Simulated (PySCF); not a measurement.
# TiOF2 (SMILES [O]=[Ti]([F])[F]) at PBE0/cc-pVDZ

Aim: the vertical singlet–triplet gap of TiOF2 at PBE0/cc-pVDZ, from 2 runs. The job is set up through a Python script.

The calculation is run with PySCF 2.14.0.

6 further runs of the same task are left out: 2 that didn't finish, 4 set aside as unsound or not needed.

## (1) Starting point

TiOF2: 4 atoms, total charge 0, spin state singlet. SMILES: `[O]=[Ti]([F])[F]`. The shape comes from GFN2-xTB, which is rough for such elements, and wasn't checked as a minimum.

Bond lengths: O1–Ti2 1.596 Å, Ti2–F3 1.722 Å, Ti2–F4 1.721 Å. Angles: O1–Ti2–F3 111.7°, O1–Ti2–F4 111.8°, F3–Ti2–F4 113.6°.

## (2) The energy at PBE0/cc-pVDZ

The input, calc.py:

```python
from pyscf import gto, dft

molecule = gto.M(
    atom=[
    ('O', (0.126060, 0.507440, 1.465250)),
    ('Ti', (-0.303530, -0.166110, 0.083020)),
    ('F', (0.833410, -1.354510, -0.428040)),
    ('F', (-0.655940, 1.013190, -1.120230)),
],
    basis='cc-pvdz',
    verbose=4,
    max_memory=1860,
    charge=0,
)

ks = dft.RKS(molecule, xc='pbe0')
ks.conv_tol = 1e-10
ks.grids.level = 5
ks.kernel()
if not ks.converged:
    ks = ks.newton().run(ks.mo_coeff, ks.mo_occ)

energy = ks.e_tot
print('E(%s) = %.9f' % ('PBE0', energy))
```

Launch:

```sh
$ OMP_NUM_THREADS=1 python calc.py
```

Standard output:

```text
PySCF version 2.14.0

[INPUT] num. atoms = 4
[INPUT] num. electrons = 48
[INPUT] charge = 0
[INPUT] spin (= nelec alpha-beta = 2S) = 0
[INPUT] symmetry False subgroup None
[INPUT] Mole.unit = angstrom
[INPUT] Symbol           X                Y                Z      unit          X                Y                Z       unit  Magmom
[INPUT]  1 O      0.126060000000   0.507440000000   1.465250000000 AA    0.238218875263   0.958922624649   2.768921204019 Bohr   0.0
[INPUT]  2 Ti    -0.303530000000  -0.166110000000   0.083020000000 AA   -0.573588570589  -0.313902406552   0.156885062861 Bohr   0.0
[INPUT]  3 F      0.833410000000  -1.354510000000  -0.428040000000 AA    1.574916649474  -2.559652932985  -0.808878370359 Bohr   0.0
[INPUT]  4 F     -0.655940000000   1.013190000000  -1.120230000000 AA   -1.239546954147   1.914651612148  -2.116927896522 Bohr   0.0

nuclear repulsion = 222.651612174616
number of shells = 22
number of NR pGTOs = 200
number of NR cGTOs = 85
basis = cc-pvdz
ecp = {}

******** <class 'pyscf.dft.rks.RKS'> ********
method = RKS
initial guess = minao
damping factor = 0
level_shift factor = 0
DIIS = <class 'pyscf.scf.diis.CDIIS'>
diis_start_cycle = 1
diis_space = 8
diis_damp = 0
SCF conv_tol = 1e-10
SCF conv_tol_grad = None
SCF max_cycles = 50
direct_scf = True
direct_scf_tol = 1e-13
XC library pyscf.dft.libxc version 7.0.0
    S. Lehtola, C. Steigemann, M. J.T. Oliveira, and M. A.L. Marques.,  SoftwareX 7, 1–5 (2018)
XC functionals = pbe0
radial grids:
    Treutler-Ahlrichs [JCP 102, 346 (1995); DOI:10.1063/1.469408] (M4) radial grids

becke partition: Becke, JCP 88, 2547 (1988); DOI:10.1063/1.454033
pruning grids: <function nwchem_prune>
grids dens level: 5
symmetrized grids: False
atomic radii adjust function: <function treutler_atomic_radii_adjust>
small_rho_cutoff = 0
Set gradient conv threshold to 1e-05
Initial guess from minao.
tot grids = 176016
init E= -1123.95413983352
  HOMO = -0.487632505088957  LUMO = -0.157361784351413  gap/eV = 8.98712
cycle= 1 E= -1123.61549923593  delta_E= 0.339  |g|= 1.54  |ddm|= 5.27
  HOMO = -0.275275965690334  LUMO = -0.245296389257201  gap/eV = 0.81579
cycle= 2 E= -1110.27318746724  delta_E= 13.3  |g|= 7.83  |ddm|= 12.5
  HOMO = -0.24293103330397  LUMO = -0.106176494047515  gap/eV = 3.72128
cycle= 3 E= -1123.93811654088  delta_E= -13.7  |g|= 1.03  |ddm|=   13
  HOMO = -0.351282886034411  LUMO = -0.152528877860552  gap/eV = 5.40837
cycle= 4 E= -1124.0846129332  delta_E= -0.146  |g|= 0.396  |ddm|=  2.8
  HOMO = -0.345943095503681  LUMO = -0.133423687297982  gap/eV = 5.78295
cycle= 5 E= -1124.10677700014  delta_E= -0.0222  |g|= 0.204  |ddm|= 0.799
  HOMO = -0.335631938198326  LUMO = -0.121887458686492  gap/eV = 5.81628
cycle= 6 E= -1124.10974499839  delta_E= -0.00297  |g|= 0.16  |ddm|= 0.448
  HOMO = -0.345825530655674  LUMO = -0.11994241220524  gap/eV = 6.14659
cycle= 7 E= -1124.114613832  delta_E= -0.00487  |g|= 0.00521  |ddm|= 0.126
  HOMO = -0.346033912412176  LUMO = -0.1199352523505  gap/eV = 6.15246
cycle= 8 E= -1124.11461856616  delta_E= -4.73e-06  |g|= 0.0011  |ddm|= 0.00793
  HOMO = -0.346061780308844  LUMO = -0.119946289771593  gap/eV = 6.15292
cycle= 9 E= -1124.11461867807  delta_E= -1.12e-07  |g|= 0.000803  |ddm|= 0.00149
  HOMO = -0.346060972402002  LUMO = -0.119953989173328  gap/eV = 6.15268
cycle= 10 E= -1124.11461878903  delta_E= -1.11e-07  |g|= 0.000183  |ddm|= 0.000657
  HOMO = -0.346055683263648  LUMO = -0.119961569111878  gap/eV = 6.15233
cycle= 11 E= -1124.11461879728  delta_E= -8.25e-09  |g|= 2.04e-05  |ddm|= 0.000299
  HOMO = -0.346056283145473  LUMO = -0.119960018345482  gap/eV = 6.15239
cycle= 12 E= -1124.11461879759  delta_E= -3.05e-10  |g|= 7.52e-06  |ddm|= 9.22e-05
  HOMO = -0.346056182447707  LUMO = -0.119960529497387  gap/eV = 6.15238
cycle= 13 E= -1124.11461879762  delta_E= -2.71e-11  |g|= 2.11e-06  |ddm|= 1.59e-05
  HOMO = -0.34605619535796  LUMO = -0.119960685453038  gap/eV = 6.15237
Extra cycle  E= -1124.11461879761  delta_E= 1.82e-12  |g|= 2.92e-06  |ddm|= 1.12e-05
converged SCF energy = -1124.11461879761
E(PBE0) = -1124.114618798
```

Wall time 11 s (1 thread of AMD EPYC 9R45 (Zen 5), shared host); peak memory 0.42 GiB.

## (3) The triplet, same level

The input, run.py:

```python
from pyscf import gto, dft

mol = gto.M(
    atom='''
O        0.126060       0.507440       1.465250
Ti      -0.303530      -0.166110       0.083020
F        0.833410      -1.354510      -0.428040
F       -0.655940       1.013190      -1.120230
''',
    max_memory=1860,
    spin=2,
    basis='cc-pvdz',
    verbose=4,
)

myscf = dft.UKS(mol)
myscf.xc = 'pbe0'
myscf.grids.level = 5
myscf.conv_tol = 1e-10
myscf.kernel()
if not myscf.converged:
    myscf = myscf.newton().run(myscf.mo_coeff, myscf.mo_occ)

energy = myscf.e_tot
print('E(%s) = %.9f' % ('PBE0', energy))
```

Launch:

```sh
$ OMP_NUM_THREADS=1 python run.py
```

Standard output:

```text
PySCF version 2.14.0

[INPUT] num. atoms = 4
[INPUT] num. electrons = 48
[INPUT] charge = 0
[INPUT] spin (= nelec alpha-beta = 2S) = 2
[INPUT] symmetry False subgroup None
[INPUT] Mole.unit = angstrom
[INPUT] Symbol           X                Y                Z      unit          X                Y                Z       unit  Magmom
[INPUT]  1 O      0.126060000000   0.507440000000   1.465250000000 AA    0.238218875263   0.958922624649   2.768921204019 Bohr   0.0
[INPUT]  2 Ti    -0.303530000000  -0.166110000000   0.083020000000 AA   -0.573588570589  -0.313902406552   0.156885062861 Bohr   0.0
[INPUT]  3 F      0.833410000000  -1.354510000000  -0.428040000000 AA    1.574916649474  -2.559652932985  -0.808878370359 Bohr   0.0
[INPUT]  4 F     -0.655940000000   1.013190000000  -1.120230000000 AA   -1.239546954147   1.914651612148  -2.116927896522 Bohr   0.0

nuclear repulsion = 222.651612174616
number of shells = 22
number of NR pGTOs = 200
number of NR cGTOs = 85
basis = cc-pvdz
ecp = {}

******** <class 'pyscf.dft.uks.UKS'> ********
method = UKS
initial guess = minao
damping factor = 0
level_shift factor = 0
DIIS = <class 'pyscf.scf.diis.CDIIS'>
diis_start_cycle = 1
diis_space = 8
diis_damp = 0
SCF conv_tol = 1e-10
SCF conv_tol_grad = None
SCF max_cycles = 50
direct_scf = True
direct_scf_tol = 1e-13
number electrons alpha = 25  beta = 23
XC library pyscf.dft.libxc version 7.0.0
    S. Lehtola, C. Steigemann, M. J.T. Oliveira, and M. A.L. Marques.,  SoftwareX 7, 1–5 (2018)
XC functionals = pbe0
radial grids:
    Treutler-Ahlrichs [JCP 102, 346 (1995); DOI:10.1063/1.469408] (M4) radial grids

[... 12 lines left out ...]
[... the frontier-level lines of each cycle are left out ...]
[... 15 lines left out ...]
[... 11 lines left out ...]
[... 11 lines left out ...]
[... 11 lines left out ...]
[... 11 lines left out ...]
[... 11 lines left out ...]
[... 11 lines left out ...]
[... 11 lines left out ...]
[... 11 lines left out ...]
[... 11 lines left out ...]
[... 11 lines left out ...]
[... 11 lines left out ...]
[... 5 lines left out ...]

cycle= 27 E= -1123.98189810251  delta_E= 3.07e-08  |g|= 3.49e-05  |ddm|= 0.0019


cycle= 28 E= -1123.9818980948  delta_E= 7.71e-09  |g|= 2.13e-05  |ddm|= 0.00134


cycle= 29 E= -1123.98189809583  delta_E= -1.03e-09  |g|= 1.59e-05  |ddm|= 0.000295


cycle= 30 E= -1123.98189809549  delta_E= 3.35e-10  |g|= 1.3e-05  |ddm|= 0.000582


cycle= 31 E= -1123.98189809662  delta_E= -1.13e-09  |g|= 5.89e-06  |ddm|= 0.000301


cycle= 32 E= -1123.98189809646  delta_E= 1.58e-10  |g|= 6.54e-06  |ddm|= 0.000124


cycle= 33 E= -1123.98189809658  delta_E= -1.21e-10  |g|= 2.15e-06  |ddm|= 8.55e-05


cycle= 34 E= -1123.98189809657  delta_E= 1.52e-11  |g|= 1.35e-06  |ddm|= 1.91e-05


Extra cycle  E= -1123.98189809657  delta_E= -7.28e-12  |g|= 1.67e-06  |ddm|= 1.04e-05
converged SCF energy = -1123.98189809657  <S^2> = 2.003723  2S+1 = 3.002481
E(PBE0) = -1123.981898097
```

Wall time 32 s (1 thread of AMD EPYC 9R45 (Zen 5), shared host); peak memory 0.44 GiB.

## (4) What came out

At PBE0/cc-pVDZ:

| quantity | value |
| --- | --- |
| singlet: total energy | -1124.11462 Eh |
| singlet: dipole moment | 4.02 D |
| singlet: HOMO energy | -9.42 eV |
| singlet: LUMO energy | -3.26 eV |
| singlet: HOMO–LUMO gap | 6.15 eV |
| triplet: total energy | -1123.98190 Eh |
| triplet: dipole moment | 1.80 D |
| triplet: HOMO energy (highest over α and β) | -6.22 eV |
| triplet: ⟨S²⟩ | 2.004 |
| vertical energy of the triplet above the singlet | 3.612 eV |

In words: At this shape the triplet lies 3.61 eV (83 kcal/mol) above the singlet. Mulliken charges (singlet) run from -0.31 on F3 to +0.92 on Ti2. Mulliken charges (triplet) run from -0.31 on F3 to +0.76 on Ti2; they depend strongly on the basis.
